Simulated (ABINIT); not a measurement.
Runs of ABINIT 10.8.3 (patched build) on TaN. The structure is cubic, space group Fm-3m (No. 225). Conventional cell: a = 4.423 Å, b = 4.423 Å, c = 4.423 Å, α = 90.00°, β = 90.00°, γ = 90.00°. Around Ta (site symmetry m-3m) lie 6 N at 2.21 Å. N (site symmetry m-3m) has 6 Ta at 2.21 Å as nearest neighbours. The cell comes from a database or a generator and needn't be the stable form of this composition.

```csv
level,potentials or basis,cell,cutoff (eV),gap on the mesh (eV),pressure (GPa)
PBEsol,PseudoDojo NC SR PBEsol v0.4.1 standard,as given,980,none,(a)
PBEsol,PseudoDojo NC SR PBEsol v0.4.1 standard,cell relaxed,1143,none,0.0
PBE,PseudoDojo NC SR PBE v0.4.1 standard,cell relaxed,1143,none,0.0
SCAN,SG15 NC PBE v1.2,as given,1143,none,-17.5
```

Alike in all rows: task single point; no spin polarisation; k mesh 8 × 8 × 8; smearing fermi-dirac 0.05 eV.

Question: Fill in the values left out.

Answer: (a) -11.2.

Caveats: the cutoff is short for stress, so the pressure is rough (some runs); so large a pressure means that the cell lies far from this level's equilibrium, or that cutoff or potentials fall short (some runs); the potentials were made for another functional, which shifts forces and pressure (some runs).

A k mesh can miss the band edges, and the runs leave out spin-orbit coupling on Ta.

A gap of «none» marks a metal or a gap under the smearing width.

The runs don't all hold the same shells in valence.

Wall times with 2 atoms in the input: PBE single point, 8.9 s on 4 MPI ranks; PBEsol single point (2 runs), 12 to 20 s each on one thread; SCAN single point, 2.6 min on one thread. They ran on various Arm Neoverse and Intel Xeon processors. Launch command of the longest: `abinit run.abi > log 2>&1`. The times give a sense of scale, and aren't a controlled comparison. The hosts were shared, so the times are rough.
